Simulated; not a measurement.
# Ge2+ (quartet): one geometry, many settings, part 2 of 2

Gaussian basis; the settings change from run to run. Earlier steps stand in the parts before.

### Step 8. CCSD on UHF/def2-SVP

Input file in.yaml:

```yaml
crystal:
  periodic: [false, false, false]
  atoms:
    - {symbol: Ge, position_ang: [0.000000, 0.000000, 0.000000]}
    - {symbol: Ge, position_ang: [0.000000, 0.000000, 2.490600]}
basis:
  gaussian: {orbitals: def2-SVP}
total_charge: 1
magnetization: {spin_polarized: true, initial_magnetization: 3}
correlation: {method: ccsd, electrons: outside_noble_gas}
```

The run is started by

```sh
$ dft run in.yaml --threads 1 --pin off --events-out ev --progress --plain --max-ram 2393MiB
```

What it wrote:

```text
Functional definition: HF
  name "HF"
  cite "Fock, Z. Phys. 61, 126 (1930) doi:10.1007/BF01340294"
  parent pbe
  exchange = exact_x
  correlation = 0
626 factors; integrals over basis functions are off by at most 6.5e-4 eV
mean field evaluation 1: about -112924.5287 eV, gradient 5.8e0 eV
mean field evaluation 2: about -112924.5377 eV, gradient 5.8e0 eV
mean field evaluation 4: about -112924.8050 eV, gradient 9.0e-1 eV
mean field evaluation 8: about -112924.8181 eV, gradient 7.0e-4 eV
mean field evaluation 16: about -112924.8226 eV, gradient 3.6e-1 eV
mean field evaluation 32: about -112924.8181 eV, gradient 1.1e-2 eV
mean field evaluation 64: about -112924.8239 eV, gradient 9.8e-2 eV
mean field evaluation 96: about -112923.5330 eV, gradient 2.9e-3 eV
mean field evaluation 128: about -112923.5327 eV, gradient 8.8e-2 eV
mean field evaluation 160: about -112923.5330 eV, gradient 4.2e-3 eV
mean field evaluation 192: about -112922.4972 eV, gradient 4.4e-1 eV
mean field evaluation 224: about -112923.5298 eV, gradient 2.0e-1 eV
mean field evaluation 256: about -112922.5127 eV, gradient 6.8e-4 eV
mean field evaluation 288: about -112921.9905 eV, gradient 4.3e-4 eV
mean field evaluation 320: about -112923.5330 eV, gradient 5.6e-4 eV
mean field evaluation 352: about -112921.9905 eV, gradient 9.9e-4 eV
mean field -112924.82518681 eV, -4149.9107824196 hartree, gradient 4.8e-6 eV, S^2 3.764440; 9 other end points of the search recorded, 0 dependent functions left out
determinant -112924.82518681 eV, -4149.9107824196 hartree, with singles and doubles -112928.45051103 eV, -4150.0440106274 hartree
determinant -112924.81807587 eV, -4149.9105210974 hartree, with singles and doubles -112928.45812701 eV, -4150.0442905095 hartree
determinant -112923.53298057 eV, -4149.8632947162 hartree, with singles and doubles -112926.60693864 eV, -4149.9762605915 hartree
determinant -112922.51265549 eV, -4149.8257984612 hartree, with singles and doubles -112925.86826075 eV, -4149.9491146799 hartree
determinant -112921.99052403 eV, -4149.8066104840 hartree, with singles and doubles -112926.06811724 eV, -4149.9564592704 hartree
determinant -112924.82518681 eV, -4149.9107824196 hartree, with singles and doubles -112928.43678845 eV, -4150.0435063320 hartree
determinant -112924.81807587 eV, -4149.9105210974 hartree, with singles and doubles -112928.44291233 eV, -4150.0437313802 hartree
28 core orbitals not correlated: weight in the atoms' cores, before any rotation towards them, 1.000 or more for the frozen orbitals, at most 0.000 for the correlated occupied ones
reference -112924.81807587 eV, -4149.9105210974 hartree; 5, 2 occupied and 31, 34 virtual orbitals, 626 factors
second order -2.88805401 eV of doubles, -0.00000000 eV of singles
cycle   1  -3.62483695 eV  change   -4.9e-7 eV  update   1.0e-6
Total energy: -112928.44291282 eV, -4150.0437313982 hartree
```

It took 12 s on 1 thread of Arm Neoverse V1, shared host.

From the report: ⟨S²⟩ of the determinant 3.763 (pure quartet: 3.75); correlation -3.6248 eV; T1 0.019; largest double amplitude 0.13.

### Step 9. CCSD(T)/cc-pVDZ

Input file in.yaml:

```yaml
crystal:
  periodic: [false, false, false]
  atoms:
    - {symbol: Ge, position_ang: [0.000000, 0.000000, 0.000000]}
    - {symbol: Ge, position_ang: [0.000000, 0.000000, 2.490600]}
basis:
  gaussian: {orbitals: cc-pVDZ}
total_charge: 1
magnetization: {spin_polarized: false, initial_magnetization: 3}
hamiltonian: {xc: {name: B3LYP}}
correlation: {method: ccsd_t, electrons: valence}
output: {forces: true}
```

Same command.

What it wrote:

```text
Functional definition: B3LYP
  name "B3LYP"
  cite "Stephens, Devlin, Chabalowski & Frisch, J. Phys. Chem. 98, 11623 (1994) doi:10.1021/j100096a001"
  cite "Becke, Phys. Rev. A 38, 3098 (1988) doi:10.1103/PhysRevA.38.3098"
  cite "Lee, Yang & Parr, Phys. Rev. B 37, 785 (1988) doi:10.1103/PhysRevB.37.785"
  cite "Vosko, Wilk & Nusair, Can. J. Phys. 58, 1200 (1980) doi:10.1139/p80-159"
  parameter a0 = 0.2
  parameter ax = 0.72
  parameter ac = 0.81
  exchange = (1 - a0 - ax)*slater_x + ax*b88_x + a0*exact_x
  correlation = (1 - ac)*vwn_rpa_c + ac*lyp_c
658 factors; integrals over basis functions are off by at most 8.3e-4 eV
mean field evaluation 1: about -113027.4991 eV, gradient 8.2e0 eV
mean field evaluation 2: about -113027.4997 eV, gradient 8.2e0 eV
mean field evaluation 4: about -113027.9087 eV, gradient 1.6e-1 eV
mean field evaluation 8: about -113027.9095 eV, gradient 8.2e-3 eV
mean field evaluation 16: about -113027.9095 eV, gradient 1.8e-6 eV
mean field -113027.90950442 eV, -4153.6990612188 hartree, gradient 1.8e-6 eV, S^2 3.750000; 0 other end points of the search recorded, 0 dependent functions left out
mean field evaluation 32: about -112936.4561 eV, gradient 4.2e0 eV
18 core orbitals not correlated: weight in the atoms' cores, before any rotation towards them, 1.000 or more for the frozen orbitals, at most 0.000 for the correlated occupied ones
reference -112936.93947929 eV, -4150.3559744570 hartree; 15, 12 occupied and 21, 24 virtual orbitals, 658 factors
second order -4.12163616 eV of doubles, -0.46195562 eV of singles
cycle   1  -4.75382504 eV  change   -1.8e-1 eV  update   7.5e-2
cycle   2  -4.95709610 eV  change   -2.0e-1 eV  update   2.3e-2
cycle   3  -4.98026498 eV  change   -2.3e-2 eV  update   8.7e-3
cycle   4  -4.98136479 eV  change   -1.1e-3 eV  update   2.5e-3
cycle   5  -4.98191990 eV  change   -5.6e-4 eV  update   7.4e-4
cycle   6  -4.98146139 eV  change    4.6e-4 eV  update   2.4e-4
cycle   7  -4.98149798 eV  change   -3.7e-5 eV  update   7.1e-5
cycle   8  -4.98149951 eV  change   -1.5e-6 eV  update   2.0e-5
cycle   9  -4.98149237 eV  change    7.1e-6 eV  update   6.6e-6
cycle  10  -4.98149161 eV  change    7.6e-7 eV  update   2.3e-6
cycle  11  -4.98149181 eV  change   -2.0e-7 eV  update   7.0e-7
perturbative correction -0.26098779 eV, -0.0095911243 hartree
the calculation of the forces begins
Total energy: -112942.18195889 eV, -4150.5486320287 hartree
Atom 0 at     0.000000     0.000000     0.000000 Å, force     0.000000    -0.000000     0.458565 eV/Å
Atom 1 at     0.000000     0.000000     2.490600 Å, force    -0.000000     0.000000    -0.458565 eV/Å
Dipole moment:    -0.000000     0.000000     0.000001 e Å
```

It took 15 s on 1 thread of Arm Neoverse V1, shared host.

From the report: correlation -5.2425 eV; T1 0.014; largest double amplitude 0.12. The orbitals are Kohn-Sham ones, so correlation energy and T1 don't compare with those on Hartree-Fock orbitals.

### Step 10. MRCISD+Q(relaxed)(7,5)/cc-pVDZ

Edit in.yaml of step 9 so:

```diff
@@ -9,4 +9,2 @@
 magnetization: {spin_polarized: false, initial_magnetization: 3}
-hamiltonian: {xc: {name: B3LYP}}
-correlation: {method: ccsd_t, electrons: valence}
-output: {forces: true}
+correlation: {method: fic_mrcisd_q_relaxed, electrons: outside_noble_gas, active_space: {window: {electrons: 7, orbitals: 5}}}
```

Launched as before.

What it wrote:

```text
Functional definition: HF
  name "HF"
  cite "Fock, Z. Phys. 61, 126 (1930) doi:10.1007/BF01340294"
  parent pbe
  exchange = exact_x
  correlation = 0
658 factors; integrals over basis functions are off by at most 8.3e-4 eV
mean field evaluation 1: about -112937.2773 eV, gradient 5.0e0 eV
mean field evaluation 2: about -112937.2811 eV, gradient 5.0e0 eV
mean field evaluation 4: about -112937.4528 eV, gradient 4.6e-1 eV
mean field evaluation 8: about -112937.4569 eV, gradient 7.9e-7 eV
mean field evaluation 16: about -112937.4557 eV, gradient 4.3e-2 eV
mean field -112937.45690325 eV, -4150.3749894368 hartree, gradient 1.3e-6 eV, S^2 3.750000; 2 other end points of the search recorded, 0 dependent functions left out
reference -112937.45690325 eV, -4150.3749894368 hartree; 33, 30 occupied and 21, 24 virtual orbitals, 658 factors
state -112937.45690325 eV, -4150.3749894368 hartree
contracted CI cycle   1: correlation 0.00000000 eV, 0.0000000000 hartree, residual 1.07e1 eV
contracted CI cycle   2: correlation -3.23128156 eV, -0.1187474069 hartree, residual 2.35e0 eV
contracted CI cycle   3: correlation -3.41325494 eV, -0.1254348055 hartree, residual 8.34e-1 eV
contracted CI cycle   4: correlation -3.43930712 eV, -0.1263922055 hartree, residual 2.78e-1 eV
contracted CI cycle   5: correlation -3.44276186 eV, -0.1265191647 hartree, residual 1.02e-1 eV
contracted CI cycle   6: correlation -3.44324926 eV, -0.1265370763 hartree, residual 4.05e-2 eV
contracted CI cycle   7: correlation -3.44331101 eV, -0.1265393458 hartree, residual 1.33e-2 eV
contracted CI cycle   8: correlation -3.44331699 eV, -0.1265395653 hartree, residual 4.03e-3 eV
contracted CI cycle   9: correlation -3.44331754 eV, -0.1265395857 hartree, residual 1.21e-3 eV
contracted CI cycle  10: correlation -3.44331759 eV, -0.1265395876 hartree, residual 4.53e-4 eV
contracted CI cycle  11: correlation -3.44331760 eV, -0.1265395879 hartree, residual 1.48e-4 eV
state -112937.45690325 eV, -4150.3749894368 hartree; corrected -112941.32372209 eV, -4150.5170924080 hartree
Total energy: -112941.32372209 eV, -4150.5170924080 hartree
```

Wall time 3.4 s (1 thread of Arm Neoverse V1, shared host).

From the report: 2 determinants; active occupations 2.00, 2.00, 1.00, 1.00, 1.00.

### Step 11. The runs in one table

Where basis and cores are those of an earlier FCI/cc-pVDZ run (-112941.3471 eV), and the state is the same kind, the miss against it is given. † marks a result that the program doubts.

```csv
level,correlated,functions,energy (eV),from FCI (meV),time
"NEVPT2(7,5)/cc-pVDZ",outside noble gas,54,-112940.1071,1240.0,3 s
CCSDT(Q) on UHF/cc-pVDZ,outside noble gas,54,-112941.3571,-10.0,8 s
CCSD(T) on UHF/STO-3G (beside a point charge) †,outside noble gas,36,-111658.4127,,8 s
"CASSCF(3,8)/cc-pVDZ",,54,-112938.1087,3238.5,13 s
BCCD/def2-mTZVP (on r2SCAN orbitals),outside noble gas,72,-112942.1117,,17 s
BCCD(T) on UHF/cc-pVDZ,outside noble gas,54,-112941.2963,50.8,8.5 s
CCSD on UHF/def2-SVP,outside noble gas,64,-112928.4429,,12 s
CCSD(T)/cc-pVDZ (on B3LYP orbitals),valence,54,-112942.1820,,15 s
"MRCISD+Q(relaxed)(7,5)/cc-pVDZ",outside noble gas,54,-112941.3237,23.4,3.4 s
```

### Step 12. What came out

This closing draws on all 2 parts.

```
quantity                                       value
    runs                                           9
quickest                    NEVPT2(7,5)/cc-pVDZ, 3 s
 slowest  BCCD/def2-mTZVP (on r2SCAN orbitals), 17 s
```

In words: Total energies in different bases, with other cores or another treatment of relativity can't be set against each other. BCCD/def2-mTZVP (on r2SCAN orbitals) took 6 times as long as NEVPT2(7,5)/cc-pVDZ; the jobs differ in more than the method. Among the correlated runs with a miss given, it spans -10 to +1240 meV. Hartree-Fock, CASSCF and CASCI lack dynamic correlation by design.
